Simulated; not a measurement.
# Th2Au: a line through an energy map, part 2 of 2

How does the energy of Th2Au (I4/mcm, No. 140; 6 atoms in the cell) vary with shift of Th1 along [1 1 0], at c/a of the conventional cell at fixed volume = 0.953?

DFT PBEsol, scalar-relativistic, plane waves, PAW. Earlier steps stand in the parts before.

## Step 7: Point (0.037 Å, 0.953)

input.yaml reads:

```yaml
crystal:
  lattice:
    - [-3.4798858429, 3.4798858429, 3.3145912654]
    - [3.4798858429, -3.4798858429, 3.3145912654]
    - [3.4798858429, 3.4798858429, -3.3145912654]
  atoms:
    - { symbol: Th, position: [0.1608221201, 0.6608221201, 0.8216442402] }
    - { symbol: Th, position: [0.6608221201, 0.8391778799, 0.5] }
    - { symbol: Th, position: [0.8391778799, 0.3391778799, 0.1783557598] }
    - { symbol: Th, position: [0.3391778799, 0.1608221201, 0.5] }
    - { symbol: Au, position: [0.75, 0.75, 0.0] }
    - { symbol: Au, position: [0.25, 0.25, 0.0] }
basis:
  ecutwfc: 420
kpoints:
  mp_grid: { grid: [10, 10, 10] }
hamiltonian:
  xc: pbesol
scf:
  occupations: { method: gaussian, width: 0.15 }
output:
  forces: true
  stress: true
  eigenvalues: true
```

Launch:

```
$ dft run input.yaml --threads 4 --pin off --max-ram 10240MiB --backend cpu --events-out ev --progress --plain --runs-dir out
```

What it wrote, shortened:

```text
Warning: RAYON_NUM_THREADS=4 ignored (pool sized by the plan → 4); use --threads N
[...]
Pseudopotentials: kind: paw
Pseudopotential: Th, paw, valence charge 12, recommended cutoff 420 eV (normal), Th.paw
Pseudopotential: Au, paw, valence charge 19, recommended cutoff 420 eV (normal), Au.paw
Functional definition: PBEsol
[...]
Crystal: 6 atoms, lattice volume = 160.554 Å³
Basis set: ecut = 420 eV, 3143 PW (Γ), exchange–correlation on 80×80×80 points (8 copies of the dense FFT grid, shifted against one another)
Bands: 52, of which v1, the nominal top of the filled ones, is band 43 counted from 1 (42 counted from 0)
Symmetry: 16 space group operations
Space group: I4/mcm (ITA 140), of the structure as read, at distance tolerance 5.4e-5 Å
k-points: 102 of 1000
[...]
SCF iter   1: F=—  HF=-78240.722256 eV  |F-HF|=—  |Δ(HF+E_count)|=         —  Δρ=6.63e-3  dr2=5.24e-2  ethr=1.77e-3  ⟨swp⟩=6.4  Hψ=20842  notcnv=0
[...]
SCF iter   7: F=-78240.726183 eV  HF=-78240.726183 eV  |F-HF|=3.99e-9  |Δ(HF+E_count)|=   3.38e-8  Δρ=2.18e-6  dr2=1.04e-8  ethr=1.16e-10  ⟨swp⟩=13.8  Hψ=23579  notcnv=0
[...]
SCF converged after 7 iterations
Free energy (F): -78240.726183 eV
[...]
E sigma→0 (E₀):  -78240.678198 eV
Entropy (-TS):   -0.095969 eV (-15.995 meV/atom)
Fermi energy:    17.077592 eV
[...]
--- Forces (eV/Å), atoms counted from 1 ---
  atom   1  Th    -0.11920704    -0.11920704    -0.00000000
  atom   2  Th     0.11920704    -0.11920704    -0.00000000
  atom   3  Th     0.11920704     0.11920704    -0.00000000
  atom   4  Th    -0.11920704     0.11920704     0.00000000
  atom   5  Au    -0.00000000     0.00000000     0.00000000
  atom   6  Au     0.00000000     0.00000000     0.00000000
[...]
--- Stress (GPa, compression-positive) ---
        5.346205       0.000000       0.000000
        0.000000       5.346205      -0.000000
       -0.000000      -0.000000      -1.260182
  P = ⅓ Tr σ = 3.1441 GPa (31.441 kbar)
--- Band table (eV; the first three rows and the last of 102) ---
[...]
```

Wall time 15 s (4 threads of Arm Neoverse V1, shared host); peak memory 0.95 GiB.

On the map this point reads 87 meV/atom.

## Step 8: Point (0.075 Å, 0.953)

input.yaml reads:

```yaml
crystal:
  lattice:
    - [-3.4798858429, 3.4798858429, 3.3145912654]
    - [3.4798858429, -3.4798858429, 3.3145912654]
    - [3.4798858429, 3.4798858429, -3.3145912654]
  atoms:
    - { symbol: Th, position: [0.1644073955, 0.6644073955, 0.828814791] }
    - { symbol: Th, position: [0.6644073955, 0.8355926045, 0.5] }
    - { symbol: Th, position: [0.8355926045, 0.3355926045, 0.171185209] }
    - { symbol: Th, position: [0.3355926045, 0.1644073955, 0.5] }
    - { symbol: Au, position: [0.75, 0.75, 0.0] }
    - { symbol: Au, position: [0.25, 0.25, 0.0] }
basis:
  ecutwfc: 420
kpoints:
  mp_grid: { grid: [10, 10, 10] }
hamiltonian:
  xc: pbesol
scf:
  occupations: { method: gaussian, width: 0.15 }
output:
  forces: true
  stress: true
  eigenvalues: true
```

Launch:

```
$ dft run input.yaml --threads 4 --pin off --max-ram 10240MiB --backend cpu --events-out ev --progress --plain --runs-dir out
```

What it wrote, shortened:

```text
[...]
SCF converged after 7 iterations
Free energy (F): -78240.683778 eV
[...]
E sigma→0 (E₀):  -78240.632502 eV
Entropy (-TS):   -0.102551 eV (-17.092 meV/atom)
Fermi energy:    17.110392 eV
[...]
--- Forces (eV/Å), atoms counted from 1 ---
  atom   1  Th    -0.30209070    -0.30209070     0.00000000
  atom   2  Th     0.30209070    -0.30209070     0.00000000
  atom   3  Th     0.30209070     0.30209070     0.00000000
  atom   4  Th    -0.30209070     0.30209070     0.00000000
  atom   5  Au     0.00000000     0.00000000     0.00000000
  atom   6  Au     0.00000000     0.00000000     0.00000000
[...]
--- Stress (GPa, compression-positive) ---
        5.548964       0.000000       0.000000
        0.000000       5.548964      -0.000000
        0.000000       0.000000      -0.439073
  P = ⅓ Tr σ = 3.5530 GPa (35.530 kbar)
--- Band table (eV; the first three rows and the last of 102) ---
[...]
```

It took 16 s on 4 threads of Arm Neoverse V1, shared host; peak memory 0.95 GiB.

Energy on the map's scale: 94 meV/atom.

## Step 9: The run at (0.113 Å, 0.953)

input.yaml reads:

```yaml
crystal:
  lattice:
    - [-3.4798858429, 3.4798858429, 3.3145912654]
    - [3.4798858429, -3.4798858429, 3.3145912654]
    - [3.4798858429, 3.4798858429, -3.3145912654]
  atoms:
    - { symbol: Th, position: [0.1679926709, 0.6679926709, 0.8359853419] }
    - { symbol: Th, position: [0.6679926709, 0.8320073291, 0.5] }
    - { symbol: Th, position: [0.8320073291, 0.3320073291, 0.1640146581] }
    - { symbol: Th, position: [0.3320073291, 0.1679926709, 0.5] }
    - { symbol: Au, position: [0.75, 0.75, 0.0] }
    - { symbol: Au, position: [0.25, 0.25, 0.0] }
basis:
  ecutwfc: 420
kpoints:
  mp_grid: { grid: [10, 10, 10] }
hamiltonian:
  xc: pbesol
scf:
  occupations: { method: gaussian, width: 0.15 }
output:
  forces: true
  stress: true
  eigenvalues: true
  write_density: true
  write_potential: true
  elf: true
  volumetric_format: npy
```

Launch:

```
$ dft run input.yaml --threads 4 --pin off --max-ram 10240MiB --backend cpu --events-out ev --progress --plain --runs-dir out
```

What it wrote, shortened:

```text
[...]
SCF converged after 7 iterations
Free energy (F): -78240.607132 eV
[...]
E sigma→0 (E₀):  -78240.552366 eV
Entropy (-TS):   -0.109531 eV (-18.255 meV/atom)
Fermi energy:    17.137962 eV
[...]
--- Forces (eV/Å), atoms counted from 1 ---
  atom   1  Th    -0.46208043    -0.46208043     0.00000000
  atom   2  Th     0.46208043    -0.46208043     0.00000000
  atom   3  Th     0.46208043     0.46208043     0.00000000
  atom   4  Th    -0.46208043     0.46208043     0.00000000
  atom   5  Au    -0.00000000     0.00000000     0.00000000
  atom   6  Au     0.00000000     0.00000000     0.00000000
[...]
--- Stress (GPa, compression-positive) ---
        5.817127       0.000000       0.000000
        0.000000       5.817127       0.000000
        0.000000      -0.000000       0.420853
  P = ⅓ Tr σ = 4.0184 GPa (40.184 kbar)
--- Band table (eV; the first three rows and the last of 102) ---
[...]
```

Wall time 20 s (4 threads of Arm Neoverse V1, shared host); peak memory 0.95 GiB.

Axes a, b and c in the maps are those of this run's conventional cell (a, b, c = 6.960, 6.960, 6.629 Å).

Density in a lattice plane of the grid's cell (edges 6.96 and 6.96 Å, at 0.000 of the third edge), which holds Th.

Ten even steps from '0' (0.13 e/Å³) to '9' (1.58 e/Å³):
```
000002578752000000000000
000015987895100000000000
000027953597200000011100
000027953696200001356531
100014899984100014899984
200001356531000027953696
200000011100000027953597
100000000000000015987895
000000000000000002578752
001222100000000000122210
025787520000000000000000
159878951000000000000000
279535972000000111000000
269635972000013565310000
148999841000148999841000
013565310000269635972000
000111000000279535972000
000000000000159878951000
000000000000025787520000
000000122210001222100000
```
Columns run along the first of these edges and rows up along the second, over one cell in 24 and 20 even steps from the bottom left corner. Atoms in the plane (fractional): Th at (0.67, 0.17), Th at (0.83, 0.67), Th at (0.33, 0.83), Th at (0.17, 0.33).

ELF in the same plane.

Ten even steps from '0' (0.02) to '9' (0.83):
```
222114899974223332111222
222138964698534542111112
111159810189634543333321
111158810289522335788873
211248987997211248987997
522335788863111158810289
634543333321111159810189
434542111112222138964698
223332111222222114899974
124665211222222211256642
247999841122222211123332
489646983122221111124543
698101895111112333334543
598201885111136888753322
279978984211279978984211
137888753322598201885111
112333334543698101895111
221111124543589646983122
222211123332247999841122
222211256642124665211222
```
Columns run along the first of these edges and rows up along the second, over one cell in 24 and 20 even steps from the bottom left corner. Atoms in the plane (fractional): Th at (0.67, 0.17), Th at (0.83, 0.67), Th at (0.33, 0.83), Th at (0.17, 0.33).

Both are smooth fields of the valence electrons: close to the nuclei they are not physical.

The highest ELF values outside the cores: 0.48 between the atoms, 2.1 Å from Th.

That is 107 meV/atom from the zero.

## Step 10: The run at (0.150 Å, 0.953)

input.yaml reads:

```yaml
crystal:
  lattice:
    - [-3.4798858429, 3.4798858429, 3.3145912654]
    - [3.4798858429, -3.4798858429, 3.3145912654]
    - [3.4798858429, 3.4798858429, -3.3145912654]
  atoms:
    - { symbol: Th, position: [0.1715779464, 0.6715779464, 0.8431558927] }
    - { symbol: Th, position: [0.6715779464, 0.8284220536, 0.5] }
    - { symbol: Th, position: [0.8284220536, 0.3284220536, 0.1568441073] }
    - { symbol: Th, position: [0.3284220536, 0.1715779464, 0.5] }
    - { symbol: Au, position: [0.75, 0.75, 0.0] }
    - { symbol: Au, position: [0.25, 0.25, 0.0] }
basis:
  ecutwfc: 420
kpoints:
  mp_grid: { grid: [10, 10, 10] }
hamiltonian:
  xc: pbesol
scf:
  occupations: { method: gaussian, width: 0.15 }
output:
  forces: true
  stress: true
  eigenvalues: true
```

Launch:

```
$ dft run input.yaml --threads 4 --pin off --max-ram 10240MiB --backend cpu --events-out ev --progress --plain --runs-dir out
```

What it wrote, shortened:

```text
[...]
SCF converged after 7 iterations
Free energy (F): -78240.500735 eV
[...]
E sigma→0 (E₀):  -78240.443046 eV
Entropy (-TS):   -0.115378 eV (-19.230 meV/atom)
Fermi energy:    17.161116 eV
[...]
--- Forces (eV/Å), atoms counted from 1 ---
  atom   1  Th    -0.60062071    -0.60062071     0.00000000
  atom   2  Th     0.60062071    -0.60062071    -0.00000000
  atom   3  Th     0.60062071     0.60062071     0.00000000
  atom   4  Th    -0.60062071     0.60062071    -0.00000000
  atom   5  Au     0.00000000     0.00000000     0.00000000
  atom   6  Au    -0.00000000     0.00000000     0.00000000
[...]
--- Stress (GPa, compression-positive) ---
        6.140774       0.000000       0.000000
        0.000000       6.140774       0.000000
       -0.000000       0.000000       1.294265
  P = ⅓ Tr σ = 4.5253 GPa (45.253 kbar)
--- Band table (eV; the first three rows and the last of 102) ---
[...]
```

It took 15 s on 4 threads of Arm Neoverse V1, shared host; peak memory 0.95 GiB.

Energy on the map's scale: 125 meV/atom.

## Step 11: Results

What follows sums up all 2 parts.

```
shift of Th1 along [1 1 0], its symmetry partners moved as symmetry demands (measured in the relaxed cell) (Å)  step  energy (meV/atom)  slope (meV/atom per Å)  pressure (GPa)  largest force on an atom (eV/Å)
                                                                                                        −0.150     3                168                   −1160            2.80                             1.85
                                                                                                        −0.113     –                131                    −789            2.48                             1.26
                                                                                                        −0.075     4                107                    −502            2.42                             0.80
                                                                                                        −0.037     5                 93                    −272            2.55                             0.43
                                                                                                         0.000     6                 87                     −74            2.81                             0.12
                                                                                                         0.037     7                 87                     106            3.14                             0.17
                                                                                                         0.075     8                 94                     268            3.55                             0.43
                                                                                                         0.113     9                107                     410            4.02                             0.65
                                                                                                         0.150    10                125                     533            4.53                             0.85
```

Energies count from the relaxed crystal. Rows without a step come from runs not printed here or follow by symmetry. Slopes come from the forces (and the stress, where the cell changes), not from differences of energies.

In words: The lowest point of the line is at 0.000 Å, 87 meV/atom from the zero. Energies and slopes round the minimum, fitted together, put the minimum at 0.0150 Å, with a curvature of about 4800 meV/atom per Å². The highest point computed, at −0.150 Å, lies 81 meV/atom above the lowest. This is one cut through a surface in two coordinates; the map's lowest point lies off it. The runs treat Au, Th without spin-orbit coupling.
